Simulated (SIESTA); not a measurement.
## Si under changes of volume

One of the cells (20.165 Å³/atom); the others are scaled copies at fixed shape and fractional positions:

```xyz
2
Lattice="0.0000 2.7219 2.7219 2.7219 0.0000 2.7219 2.7219 2.7219 0.0000" Properties=species:S:1:pos:R:3 pbc="T T T"
Si    2.7219    2.7219    2.7219
Si    4.0828    4.0828    4.0828
```

| Quantity | Value |
| --- | --- |
| Program | SIESTA 5.4.2 |
| Functional | PW86PBE |
| Potentials or basis | PseudoDojo 0.4 standard (PBE files) |
| Basis | DZP (energy shift 0.002 Ry) |
| Grid cutoff | 500 Ry |
| Energy shift | 0.002 Ry |
| k mesh | 8 × 8 × 8 |
| Occupations | fermi-dirac, width 0.05 eV |
| Spin | no spin polarisation |

```tsv
volume (Å³/atom)	energy over the lowest point (meV/atom)	pressure (GPa)	gap on the mesh (eV)
18.955	67.73	11.1	0.66
19.358	43.13	8.5	0.69
19.761	?	?	?
20.165	11.56	4.2	0.75
20.568	3.53	2.3	0.78
20.971	0.00	0.6	0.80
21.375	0.64	-1.0	0.82
```

**Question.** What does the run at 19.761 Å³/atom give?

**Answer.** Energy over the lowest point 24.62 meV/atom; pressure 6.3 GPa; gap on the mesh 0.72 eV.

Worked out: A Birch-Murnaghan fit of order 3 (a polynomial in V^(-2/3)) to the other rows has its minimum at 21.11 Å³/atom with B0 = V·E''(V) = 83 GPa and B' = 4.0. It gives 24.61 meV/atom at 19.761 Å³/atom, against the run's 24.62, and -dE/dV = 6.2 GPa, against 6.3. A straight line through the other rows of the gap, of slope 1.36 eV per unit of ln V, gives 0.72 eV, against the run's 0.72.

Energies are extrapolated to zero smearing.

Caveats: the potentials were made for another functional, which shifts forces and pressure; the basis of atomic orbitals isn't converged, which shifts pressures, moduli and gaps.

A mesh can miss the band edges.

Time and hardware: 7 timed runs behind this (PW86PBE single point; inputs of 2 atoms) took 33 to 39 s of wall time each (median 36 s), on one thread of Arm Neoverse V1. Launch command of the longest: `siesta Si.fdf > Si.out 2>&1`. The hosts were shared with other jobs.
